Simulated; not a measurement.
**Au(001) (Cmcm bulk, slab 12 Å thick): relaxation and tunnelling images**

Aim: relax Au(001) (Cmcm bulk, slab 12 Å thick), then simulate its STM images at several biases.

Method: DFT PBEsol, scalar-relativistic, plane waves, PAW.

### Step 1. The structure to begin with

Symmetry: C2/m, No. 12, monoclinic system. The conventional cell has a = 5.112 Å, b = 2.823 Å, c = 30.233 Å, α = 90.00°, β = 90.00°, γ = 90.00°. Au (site symmetry m) is surrounded by 9 Au at 2.82 to 2.97 Å. Au (site symmetry m) has 12 Au at 2.82 to 2.97 Å as nearest neighbours.

Structure file:

```
Au
1.0
     2.82262    0.00000    0.00000
    -1.41131    2.55593    0.00000
     0.00000    0.00000   30.23292
Au
6
Direct
  0.33467 0.66934 0.29769
  0.66533 0.33066 0.37861
  0.33467 0.66934 0.45954
  0.66533 0.33066 0.54046
  0.33467 0.66934 0.62139
  0.66533 0.33066 0.70231
```

Slab cut from the bulk at the bulk's listed lattice constants, lower half held.

### Step 2. Relaxing the atoms

File input.yaml:

```yaml
crystal:
  lattice:
    - [2.82261993, 0.0, 0.0]
    - [-1.41130996, 2.55593302, 0.0]
    - [0.0, 0.0, 30.2329243226]
  atoms:
    - { symbol: Au, position: [0.33467203, 0.66934406, 0.297688702] }
    - { symbol: Au, position: [0.66532797, 0.33065594, 0.3786132212] }
    - { symbol: Au, position: [0.33467203, 0.66934406, 0.4595377404] }
    - { symbol: Au, position: [0.66532797, 0.33065594, 0.5404622596] }
    - { symbol: Au, position: [0.33467203, 0.66934406, 0.6213867788] }
    - { symbol: Au, position: [0.66532797, 0.33065594, 0.702311298] }
basis:
  ecutwfc: 420.0
  fft_grid_basis: typed
kpoints:
  mp_grid: { grid: [10, 10, 1] }
hamiltonian:
  xc: pbesol
  pseudopotentials: { kind: paw }
scf:
  occupations: { method: gaussian, width: 0.1 }
output:
  forces: true
  eigenvalues: true
efield:
  axis: 3
  dipole_correction: true
  ramp_width: 0.04
relax:
  adjacent_minimum: "off"
  f_tol: 0.04
  max_steps: 40
  constraints: [{ sites: [0, 1, 2] }]
```

The run is started by

```
$ dft run input.yaml --threads 1 --pin off --max-ram 2211MiB --backend cpu --events-out ev --progress --plain --runs-dir out
```

The program printed:

```text
Warning: RAYON_NUM_THREADS=1 ignored (pool sized by the plan → 1); use --threads N
Engine: dft, aarch64-unknown-linux-gnu
Pseudopotentials: kind: paw
Pseudopotential: Au, paw, valence charge 19, recommended cutoff 420 eV (normal), Au.paw
Functional definition: PBEsol
  exchange = pbesol_x
  correlation = pbesol_c
Crystal: 6 atoms, lattice volume = 218.113 Å³
Basis set: ecut = 420 eV, 4257 PW (Γ), exchange–correlation on 40×40×432 points (8 copies of the dense FFT grid, shifted against one another)
Bands: 69, of which v1, the nominal top of the filled ones, is band 57 counted from 1 (56 counted from 0)
Symmetry: 2 space group operations
k-points: 31 of 100 (time reversal used)
Non-local potential: Au, projectors of the file, l = 0: 3, l = 1: 2, l = 2: 2, l = 3: 1
PAW form: soft (Blöchl's): semilocal exchange-correlation on the pseudo side does not see the compensation charge
PAW frozen core: Au, regenerated for the run's functional, and the local potential with it (the file was generated under x = pbe(κ = 0.804, μ = 0.2195149727645171), c = pbe(β = 0.06672455060314922))
PAW one-centre angular grid: Au, 590 points (default); XC on 64 Gauss nodes
Initial density: superposition of atomic densities (neutral atoms: chi_scale 0, normalization atom), corrected by the library's trained network
Initial wavefunctions: pseudopotential atomic-orbital guess
Functional: x = pbesol(κ = 0.804, μ = 0.12345679012345678), c = pbesol(β = 0.046)
SCF iter   1: F=—  HF=-78041.616666 eV  |F-HF|=—  |Δ(HF+E_count)|=         —  Δρ=6.25e-3  dr2=1.20e0  ethr=1.77e-3  p=0.000 e·Å  D=3.23e-13 V/Å  ΔV_dip=-0.00 eV  dr2_dipole=1.94e-7  V_vac-E_F(+/−)=4.75/4.75 eV  ⟨swp⟩=7.9  Hψ=8991  notcnv=0  defer=50
efield: sawtooth ramp at fractional position 0.9800 (placed from the atoms, in the widest stretch of the axis that holds none; the zero of the levels goes with the place), width 0.0400; the density the first Hamiltonian is built on has a dipole p = 0.000 e·Å; the dipole correction subtracts the counter field D = 3.23e-13 V/Å, which shifts the + side's vacuum level by -0.00 eV against the − side's; the planar-averaged density in the ramp window peaks in size at 8.8e-6 e/Å³
preconditioner: auto → LDOS  [metal: Δε(μ)=0.027 eV  Ē_g=9.203 eV  σ=0.100 eV  W_gap=0.15  n_scr=22 (ndim 8)  ℏωp=20.4 eV  f_vac=0.486  D(μ)=3.52/eV (n_scr^D=16)  β→1.0]
SCF iter   2: F=—  HF=-78041.583496 eV  |F-HF|=—  |Δ(HF+E_count)|=   3.32e-2  Δρ=5.35e-3  dr2=1.05e-1  ethr=1.05e-3  p=0.000 e·Å  D=8.94e-6 V/Å  ΔV_dip=-0.00 eV  dr2_dipole=2.05e-7  V_vac-E_F(+/−)=5.67/5.67 eV  ⟨swp⟩=2.7  Hψ=3129  notcnv=0  defer=153
SCF iter   3: F=—  HF=-78041.562596 eV  |F-HF|=—  |Δ(HF+E_count)|=   2.09e-2  Δρ=1.28e-3  dr2=2.70e-2  ethr=9.21e-5  p=0.000 e·Å  D=6.24e-7 V/Å  ΔV_dip=-0.00 eV  dr2_dipole=1.46e-8  V_vac-E_F(+/−)=5.43/5.43 eV  ⟨swp⟩=2.1  Hψ=3116  notcnv=0  defer=153
SCF iter   4: F=—  HF=-78041.561346 eV  |F-HF|=—  |Δ(HF+E_count)|=   1.25e-3  Δρ=7.11e-4  dr2=6.82e-3  ethr=2.37e-5  p=0.000 e·Å  D=5.91e-7 V/Å  ΔV_dip=-0.00 eV  dr2_dipole=7.15e-9  V_vac-E_F(+/−)=5.46/5.46 eV  ⟨swp⟩=2.1  Hψ=2865  notcnv=0  defer=142
SCF iter   5: F=—  HF=-78041.560791 eV  |F-HF|=—  |Δ(HF+E_count)|=   5.55e-4  Δρ=1.88e-4  dr2=6.30e-4  ethr=5.98e-6  p=0.000 e·Å  D=4.26e-7 V/Å  ΔV_dip=-0.00 eV  dr2_dipole=4.67e-9  V_vac-E_F(+/−)=5.48/5.48 eV  ⟨swp⟩=1.4  Hψ=2256  notcnv=0  defer=112
SCF iter   6: F=-78041.560788 eV  HF=-78041.560790 eV  |F-HF|=2.10e-6  |Δ(HF+E_count)|=   8.59e-7  Δρ=5.65e-5  dr2=6.95e-6  ethr=3.51e-8  p=0.000 e·Å  D=1.70e-7 V/Å  ΔV_dip=-0.00 eV  dr2_dipole=2.87e-10  V_vac-E_F(+/−)=5.48/5.48 eV  ⟨swp⟩=15.6  Hψ=13158  notcnv=0
SCF 1 converged in 6 iterations: F = -78041.560788 eV  dr2 = 6.95e-6
relax step   1: F+E_penalty+E_count = -78041.56078798 eV  Δ(F+E_penalty+E_count) = +0.000e0 eV  max|allowed force component| = 1.674e-1 eV/Å  Δτ_max = 0.0000 Å  (6 SCF iters, dr2 threshold 4.00e-5 eV, accepted)
Initial density: handed on by an earlier stage of this run
Initial wavefunctions: those handed on with the density
iter 1 solved again at ethr=1.46e-4 eV; its pass at ethr=3.10e-3 eV (dr2=1.67e-1 eV) is discarded
SCF iter   1: F=—  HF=-78041.620223 eV  |F-HF|=—  |Δ(HF+E_count)|=         —  Δρ=7.74e-3  dr2=1.62e-1  ethr=1.46e-4  p=0.000 e·Å  D=8.00e-6 V/Å  ΔV_dip=-0.00 eV  dr2_dipole=7.40e-4  V_vac-E_F(+/−)=5.46/5.46 eV  ⟨swp⟩=1.6  Hψ=8506  notcnv=0  defer=139
efield: sawtooth ramp at fractional position 0.9800 (handed on by an earlier solve), width 0.0400; the density the first Hamiltonian is built on has a dipole p = 0.000 e·Å; the dipole correction subtracts the counter field D = 8.00e-6 V/Å, which shifts the + side's vacuum level by -0.00 eV against the − side's; the planar-averaged density in the ramp window peaks in size at 2.7e-5 e/Å³
preconditioner: auto → LDOS  [insulator: Δε(μ)=0.125 eV  Ē_g=9.450 eV  σ=0.100 eV  W_gap=0.50  n_scr=22 (ndim 8)  ℏωp=20.4 eV  f_vac=0.492  D(μ)=2.39/eV (n_scr^D=12)  ε∞_Penn≈5.7  β→1.0]
SCF iter   2: F=—  HF=-78041.623761 eV  |F-HF|=—  |Δ(HF+E_count)|=   3.54e-3  Δρ=6.29e-3  dr2=2.37e-1  ethr=1.42e-4  p=-0.013 e·Å  D=-1.09e-2 V/Å  ΔV_dip=0.33 eV  dr2_dipole=4.26e-2  V_vac-E_F(+/−)=5.82/5.49 eV  ⟨swp⟩=2.6  Hψ=3855  notcnv=0  defer=139
SCF iter   3: F=—  HF=-78041.578264 eV  |F-HF|=—  |Δ(HF+E_count)|=   4.55e-2  Δρ=7.98e-4  dr2=3.92e-3  ethr=1.42e-4  p=-0.003 e·Å  D=-2.24e-3 V/Å  ΔV_dip=0.07 eV  dr2_dipole=2.35e-3  V_vac-E_F(+/−)=5.55/5.48 eV  ⟨swp⟩=2.0  Hψ=3406  notcnv=0  defer=139
SCF iter   4: F=—  HF=-78041.578045 eV  |F-HF|=—  |Δ(HF+E_count)|=   2.19e-4  Δρ=5.05e-4  dr2=1.50e-3  ethr=3.43e-6  p=-0.001 e·Å  D=-7.38e-4 V/Å  ΔV_dip=0.02 eV  dr2_dipole=4.59e-4  V_vac-E_F(+/−)=5.51/5.49 eV  ⟨swp⟩=2.9  Hψ=3521  notcnv=0  defer=139
SCF iter   5: F=—  HF=-78041.578085 eV  |F-HF|=—  |Δ(HF+E_count)|=   4.06e-5  Δρ=9.54e-5  dr2=6.91e-5  ethr=1.31e-6  p=0.001 e·Å  D=4.61e-4 V/Å  ΔV_dip=-0.01 eV  dr2_dipole=3.98e-5  V_vac-E_F(+/−)=5.48/5.49 eV  ⟨swp⟩=2.0  Hψ=3244  notcnv=0  defer=158
SCF iter   6: F=—  HF=-78041.578084 eV  |F-HF|=—  |Δ(HF+E_count)|=   1.35e-6  Δρ=3.74e-5  dr2=6.90e-6  ethr=6.06e-8  p=0.001 e·Å  D=7.61e-4 V/Å  ΔV_dip=-0.02 eV  dr2_dipole=1.89e-6  V_vac-E_F(+/−)=5.47/5.49 eV  ⟨swp⟩=2.0  Hψ=3032  notcnv=0  defer=158
iter 7 did not close the SCF: its close was put off until two iterations running show no level that it waits for move by more than its bar (scf_convergence_deferred on its scf_iter line)
SCF iter   7: F=-78041.578083 eV  HF=-78041.578084 eV  |F-HF|=3.65e-7  |Δ(HF+E_count)|=   3.05e-7  Δρ=1.28e-5  dr2=7.47e-7  ethr=1.54e-9  p=0.001 e·Å  D=8.09e-4 V/Å  ΔV_dip=-0.02 eV  dr2_dipole=4.52e-8  V_vac-E_F(+/−)=5.47/5.49 eV  ⟨swp⟩=15.0  Hψ=10622  notcnv=0
iter 8 did not close the SCF: its close was put off until two iterations running show no level that it waits for move by more than its bar (scf_convergence_deferred on its scf_iter line)
SCF iter   8: F=-78041.578084 eV  HF=-78041.578084 eV  |F-HF|=1.93e-8  |Δ(HF+E_count)|=   1.38e-7  Δρ=3.59e-6  dr2=4.48e-8  ethr=6.56e-10  p=0.001 e·Å  D=7.99e-4 V/Å  ΔV_dip=-0.02 eV  dr2_dipole=1.14e-8  V_vac-E_F(+/−)=5.47/5.49 eV  ⟨swp⟩=6.1  Hψ=8238  notcnv=0
iter 9 did not close the SCF: its close was put off until two iterations running show no level that it waits for move by more than its bar (scf_convergence_deferred on its scf_iter line)
SCF iter   9: F=-78041.578084 eV  HF=-78041.578084 eV  |F-HF|=8.32e-9  |Δ(HF+E_count)|=   4.40e-8  Δρ=1.33e-6  dr2=7.24e-9  ethr=3.93e-11  p=0.001 e·Å  D=7.96e-4 V/Å  ΔV_dip=-0.02 eV  dr2_dipole=1.51e-9  V_vac-E_F(+/−)=5.47/5.49 eV  ⟨swp⟩=3.8  Hψ=6152  notcnv=0
SCF iter  10: F=-78041.578084 eV  HF=-78041.578084 eV  |F-HF|=3.35e-9  |Δ(HF+E_count)|=   1.04e-8  Δρ=5.17e-7  dr2=9.23e-10  ethr=6.35e-12  p=0.001 e·Å  D=7.95e-4 V/Å  ΔV_dip=-0.02 eV  dr2_dipole=1.06e-10  V_vac-E_F(+/−)=5.47/5.49 eV  ⟨swp⟩=3.1  Hψ=5912  notcnv=0
SCF 2 converged in 10 iterations: F = -78041.578084 eV  dr2 = 9.23e-10
relax step   2: F+E_penalty+E_count = -78041.57808382 eV  Δ(F+E_penalty+E_count) = -1.730e-2 eV  max|allowed force component| = 2.239e-1 eV/Å  Δτ_max = 0.1954 Å  (10 SCF iters, dr2 threshold 1.75e-6 eV, accepted)
SCF iter   1: F=—  HF=-78041.582343 eV  |F-HF|=—  |Δ(HF+E_count)|=         —  Δρ=1.11e-3  dr2=6.30e-3  ethr=3.07e-5  p=0.001 e·Å  D=7.94e-4 V/Å  ΔV_dip=-0.02 eV  dr2_dipole=2.16e-3  V_vac-E_F(+/−)=5.47/5.49 eV  ⟨swp⟩=3.2  Hψ=4555  notcnv=0  defer=158
efield: sawtooth ramp at fractional position 0.9800 (handed on by an earlier solve), width 0.0400; the density the first Hamiltonian is built on has a dipole p = 0.001 e·Å; the dipole correction subtracts the counter field D = 7.94e-4 V/Å, which shifts the + side's vacuum level by -0.02 eV against the − side's; the planar-averaged density in the ramp window peaks in size at 2.6e-5 e/Å³
preconditioner: auto → LDOS  [metal: Δε(μ)=0.076 eV  Ē_g=9.468 eV  σ=0.100 eV  W_gap=0.37  n_scr=22 (ndim 8)  ℏωp=20.4 eV  f_vac=0.492  D(μ)=2.51/eV (n_scr^D=12)  β→1.0]
SCF iter   2: F=—  HF=-78041.582171 eV  |F-HF|=—  |Δ(HF+E_count)|=   1.72e-4  Δρ=7.40e-4  dr2=2.88e-3  ethr=5.52e-6  p=0.002 e·Å  D=1.96e-3 V/Å  ΔV_dip=-0.06 eV  dr2_dipole=4.46e-4  V_vac-E_F(+/−)=5.43/5.49 eV  ⟨swp⟩=2.2  Hψ=3703  notcnv=0  defer=156
SCF iter   3: F=—  HF=-78041.581886 eV  |F-HF|=—  |Δ(HF+E_count)|=   2.85e-4  Δρ=1.73e-4  dr2=1.29e-4  ethr=2.53e-6  p=0.001 e·Å  D=1.02e-3 V/Å  ΔV_dip=-0.03 eV  dr2_dipole=1.98e-8  V_vac-E_F(+/−)=5.46/5.49 eV  ⟨swp⟩=2.0  Hψ=3115  notcnv=0  defer=156
SCF iter   4: F=—  HF=-78041.581855 eV  |F-HF|=—  |Δ(HF+E_count)|=   3.06e-5  Δρ=3.97e-5  dr2=5.38e-6  ethr=1.13e-7  p=0.001 e·Å  D=1.10e-3 V/Å  ΔV_dip=-0.03 eV  dr2_dipole=2.61e-7  V_vac-E_F(+/−)=5.46/5.49 eV  ⟨swp⟩=3.0  Hψ=3807  notcnv=0  defer=156
iter 5 did not close the SCF: its close was put off until two iterations running show no level that it waits for move by more than its bar (scf_convergence_deferred on its scf_iter line)
SCF iter   5: F=-78041.581855 eV  HF=-78041.581855 eV  |F-HF|=1.18e-7  |Δ(HF+E_count)|=   4.97e-8  Δρ=1.23e-5  dr2=5.62e-7  ethr=2.75e-9  p=0.001 e·Å  D=1.06e-3 V/Å  ΔV_dip=-0.03 eV  dr2_dipole=1.09e-8  V_vac-E_F(+/−)=5.46/5.49 eV  ⟨swp⟩=14.1  Hψ=10257  notcnv=0
iter 6 did not close the SCF: its close was put off until two iterations running show no level that it waits for move by more than its bar (scf_convergence_deferred on its scf_iter line)
SCF iter   6: F=-78041.581855 eV  HF=-78041.581855 eV  |F-HF|=3.96e-8  |Δ(HF+E_count)|=   1.63e-7  Δρ=4.78e-6  dr2=1.25e-7  ethr=4.93e-10  p=0.001 e·Å  D=1.03e-3 V/Å  ΔV_dip=-0.03 eV  dr2_dipole=8.53e-9  V_vac-E_F(+/−)=5.46/5.49 eV  ⟨swp⟩=5.5  Hψ=7841  notcnv=0
iter 7 did not close the SCF: its close was put off until two iterations running show no level that it waits for move by more than its bar (scf_convergence_deferred on its scf_iter line)
SCF iter   7: F=-78041.581855 eV  HF=-78041.581855 eV  |F-HF|=7.51e-9  |Δ(HF+E_count)|=   3.27e-8  Δρ=1.81e-6  dr2=1.92e-8  ethr=1.10e-10  p=0.001 e·Å  D=1.03e-3 V/Å  ΔV_dip=-0.03 eV  dr2_dipole=1.79e-9  V_vac-E_F(+/−)=5.46/5.49 eV  ⟨swp⟩=4.0  Hψ=6081  notcnv=0
SCF iter   8: F=-78041.581855 eV  HF=-78041.581855 eV  |F-HF|=1.08e-9  |Δ(HF+E_count)|=   2.31e-8  Δρ=4.61e-7  dr2=9.01e-10  ethr=1.69e-11  p=0.001 e·Å  D=1.03e-3 V/Å  ΔV_dip=-0.03 eV  dr2_dipole=8.54e-12  V_vac-E_F(+/−)=5.46/5.49 eV  ⟨swp⟩=3.6  Hψ=5933  notcnv=0
SCF 3 converged in 8 iterations: F = -78041.581855 eV  dr2 = 9.01e-10
relax step   3: F+E_penalty+E_count = -78041.58185510 eV  Δ(F+E_penalty+E_count) = -3.771e-3 eV  max|allowed force component| = 1.483e-2 eV/Å  Δτ_max = 0.0340 Å  (8 SCF iters, dr2 threshold 3.13e-6 eV, accepted)
iter 1 solved again at ethr=1.00e-12 eV; its pass at ethr=3.10e-3 eV (dr2=8.49e-10 eV) is discarded
SCF iter   1: F=—  HF=-78041.581858 eV  |F-HF|=—  |Δ(HF+E_count)|=         —  Δρ=4.87e-7  dr2=8.53e-10  ethr=1.00e-12  p=0.001 e·Å  D=1.03e-3 V/Å  ΔV_dip=-0.03 eV  dr2_dipole=1.10e-11  V_vac-E_F(+/−)=5.46/5.49 eV  ⟨swp⟩=2.0  Hψ=6981  notcnv=0
efield: sawtooth ramp at fractional position 0.9800 (handed on by an earlier solve), width 0.0400; the density the first Hamiltonian is built on has a dipole p = 0.001 e·Å; the dipole correction subtracts the counter field D = 1.03e-3 V/Å, which shifts the + side's vacuum level by -0.03 eV against the − side's; the planar-averaged density in the ramp window peaks in size at 2.6e-5 e/Å³
preconditioner: auto → LDOS  [metal: Δε(μ)=0.082 eV  Ē_g=9.466 eV  σ=0.100 eV  W_gap=0.39  n_scr=22 (ndim 8)  ℏωp=20.4 eV  f_vac=0.492  D(μ)=2.49/eV (n_scr^D=12)  β→1.0]
SCF iter   2: F=-78041.581855 eV  HF=-78041.581855 eV  |F-HF|=1.46e-10  |Δ(HF+E_count)|=   2.91e-6  Δρ=4.61e-7  dr2=9.34e-10  ethr=1.00e-12  p=0.001 e·Å  D=1.03e-3 V/Å  ΔV_dip=-0.03 eV  dr2_dipole=7.08e-13  V_vac-E_F(+/−)=5.46/5.49 eV  ⟨swp⟩=4.7  Hψ=5726  notcnv=0
SCF 4 converged in 2 iterations: F = -78041.581855 eV  dr2 = 9.34e-10
relax step   4: F+E_penalty+E_count = -78041.58185510 eV  Δ(F+E_penalty+E_count) = -7.276e-11 eV  max|allowed force component| = 1.483e-2 eV/Å  Δτ_max = 0.0000 Å  (2 SCF iters, accepted)
SCF converged after 2 iterations
Free energy (F): -78041.581855 eV
Harris-Foulkes:  -78041.581855 eV  (|F-HF|=1.46e-10)
Internal energy: -78041.569405 eV  (E = F + TS)
E sigma→0 (E₀):  -78041.575630 eV
Entropy (-TS):   -0.012450 eV (-2.075 meV/atom)
Fermi energy:    6.611601 eV
Dipole field:    D = 0.001027 V/Å  (p = 0.001238 e·Å, saw-weighted, corrected)
Work function:   Φ+ = 5.4607 eV   Φ− = 5.4917 eV
Levels:          The Fermi level and band energies are counted from a zero that moves with the ramp; work functions are not
--- Per-component energies (eV) ---
  E_band       = -2806.704797
  E_kinetic    = 3624.176574
  E_local      = -238727.936004  (includes V_loc(G=0)·N_el)
  E_nonlocal   = 466.399119
  E_hartree    = 117828.345001
  E_xc         = -1356.159782
  E_vxc        = -1643.100267  (∫ρ·V_xc dr)
  E_paw        = -57394.877879  (= ΣΔE_a)
  E_vpaw       = -2182.949213  (= ΣTr[D̂ρ^β])
  E_aug_tail   = 0.008359  (compensation charges beyond the density's cutoff)
  E_efield     = 0.000001  (sawtooth field / dipole correction)
  E_vefield    = 0.007657  (∫n·V_field dr)
  E_ewald      = 97516.618332
  E_core_change = 1.856874  (= ΣΔE_core)
  E_smearing   = -0.012450  (= −TS)
  E_closure    = -0.000000  (closes the sum)
  Σ components = -78041.581855   (vs F -78041.581855, Δ=0.00e0)
--- Forces (eV/Å), atoms counted from 1 ---
  atom   1  Au     0.00000000     0.00777134     0.09063564
  atom   2  Au    -0.00000000    -0.00912440     0.15836311
  atom   3  Au     0.00000000     0.01162626    -0.25588298
  atom   4  Au    -0.00000000    -0.01482835     0.00076691
  atom   5  Au     0.00000000     0.00906929     0.00644402
  atom   6  Au    -0.00000000    -0.00451323    -0.00031540
  max |Σ_I F_I| component: 1.13e-5 eV/Å
--- Band table (eV; the first three rows and the last of 31) ---
  k-point 0: bands = ["-98.7616", "-98.7541", "-98.7344", "-98.7256", "-98.3919", "-98.3585", "-50.2311", "-50.1582", "-50.1087", "-50.1041", "-50.0922", "-50.0889", "-50.0767", "-50.0662", "-50.0645", "-50.0582", "-50.0574", "-50.0406", "-49.7467", "-49.7463", "-49.7161", "-49.7138", "-49.7034", "-49.6645", "-2.8836", "-2.2302", "-1.4470", "-0.7702", "-0.4736", "-0.4081", "1.8270", "1.8601", "1.8788", "1.8948", "2.0042", "2.1235", "2.1684", "2.3799", "2.4034", "2.4082", "2.4371", "2.5160", "2.6537", "2.6587", "2.9065", "2.9495", "3.1943", "3.4259", "3.6068", "3.8070", "3.8358", "3.9838", "4.1531", "4.3290", "4.4327", "4.5292", "4.5679", "4.6111", "4.6324", "5.8634", "6.5336", "10.7141", "11.7207", "12.2119", "12.4914", "13.7490", "13.7761", "15.5093", "15.9369"]
  k-point 1: bands = ["-98.7608", "-98.7536", "-98.7338", "-98.7250", "-98.3913", "-98.3578", "-50.2267", "-50.1574", "-50.1124", "-50.1101", "-50.0987", "-50.0953", "-50.0801", "-50.0779", "-50.0740", "-50.0690", "-50.0562", "-50.0532", "-49.7609", "-49.7496", "-49.7303", "-49.7170", "-49.7021", "-49.6632", "-2.5951", "-1.9487", "-1.1723", "-0.5076", "-0.2268", "-0.1531", "1.6588", "1.7309", "1.7539", "1.8222", "1.9917", "2.0611", "2.1229", "2.3298", "2.4191", "2.5340", "2.5348", "2.5591", "2.6854", "2.8141", "3.0320", "3.0445", "3.1009", "3.2369", "3.3792", "3.5881", "3.7630", "3.9583", "4.1220", "4.1701", "4.3832", "4.4322", "4.6270", "4.6537", "5.0442", "6.4455", "7.3620", "10.8380", "11.9314", "12.4432", "12.6992", "13.9527", "13.9858", "15.7343", "16.1181"]
  k-point 2: bands = ["-98.7589", "-98.7521", "-98.7321", "-98.7234", "-98.3896", "-98.3562", "-50.2158", "-50.1613", "-50.1413", "-50.1220", "-50.1169", "-50.1109", "-50.1037", "-50.1033", "-50.0887", "-50.0789", "-50.0763", "-50.0590", "-49.7979", "-49.7674", "-49.7580", "-49.7255", "-49.6987", "-49.6597", "-1.8082", "-1.2122", "-0.5065", "0.0610", "0.3075", "0.3980", "1.3944", "1.4728", "1.5533", "1.7430", "1.7900", "1.8507", "1.9875", "2.0585", "2.4203", "2.6621", "2.7268", "2.8136", "2.9102", "2.9853", "3.1118", "3.1526", "3.3060", "3.3218", "3.4687", "3.6421", "3.6673", "3.8126", "4.0869", "4.0947", "4.4147", "4.6416", "4.7156", "4.7673", "5.8497", "7.3942", "8.9700", "11.2735", "12.5545", "13.1295", "13.3214", "14.5088", "14.6302", "16.3411", "16.5803"]
  k-point 30: bands = ["-98.7515", "-98.7459", "-98.7254", "-98.7170", "-98.3829", "-98.3495", "-50.2804", "-50.2707", "-50.2505", "-50.2426", "-50.1609", "-50.1439", "-50.1352", "-50.1245", "-50.1063", "-50.1026", "-50.0891", "-50.0680", "-49.9123", "-49.8800", "-49.8061", "-49.7755", "-49.6856", "-49.6462", "0.3526", "0.3698", "0.6810", "0.7520", "0.8250", "1.0144", "1.0924", "1.3780", "1.4784", "1.7169", "1.7494", "1.8955", "2.1501", "2.3536", "2.4742", "2.6725", "2.7221", "2.8717", "3.0649", "3.1560", "3.2062", "3.4873", "3.8668", "3.9754", "4.0540", "4.4173", "4.5196", "4.8651", "4.9514", "5.0234", "6.8716", "7.1503", "7.6331", "8.4415", "9.6182", "10.9225", "11.1077", "11.5703", "12.4636", "13.2894", "13.3283", "13.7228", "14.0978", "14.8029", "15.5496"]
--- Relaxed structure (4 steps of the walk, 4 accepted, 0 SCFs on fresh bases) ---
  F+E_penalty+E_count = -78041.58185510 eV   max|allowed force component| = 1.483e-2 eV/Å
  atoms:
    - { symbol: Au, position: [0.33467203, 0.66934406, 0.297688702] }
    - { symbol: Au, position: [0.66532797, 0.33065594, 0.3786132212] }
    - { symbol: Au, position: [0.33467203, 0.66934406, 0.4595377404] }
    - { symbol: Au, position: [0.6624508661489623, 0.32490173229792485, 0.5381882999748835] }
    - { symbol: Au, position: [0.33501283043318425, 0.6700256608663686, 0.6165868088279599] }
    - { symbol: Au, position: [0.6620760212013016, 0.32415204240260326, 0.6964118055098147] }
```

Wall time 6 min (1 thread of Arm Neoverse N1, shared host); peak memory 0.61 GiB.

Step by step:

```
step  E - E(step 1) (eV/cell)  largest force component (eV/Å)
   1                   0.0000                          0.1674
   2                  -0.0173                          0.2239
   3                  -0.0211                          0.0148
   4                  -0.0211                          0.0148
```

Step 1 is the start.

A dipole layer in the vacuum cancels the field that periodic copies would set up if the slab's two faces differ.

Atoms 1, 2, 3, counted from 1, stay fixed.

From the log: work function 5.46 eV (top face), 5.49 eV (bottom face).

(Continued in part 2 of 2.)
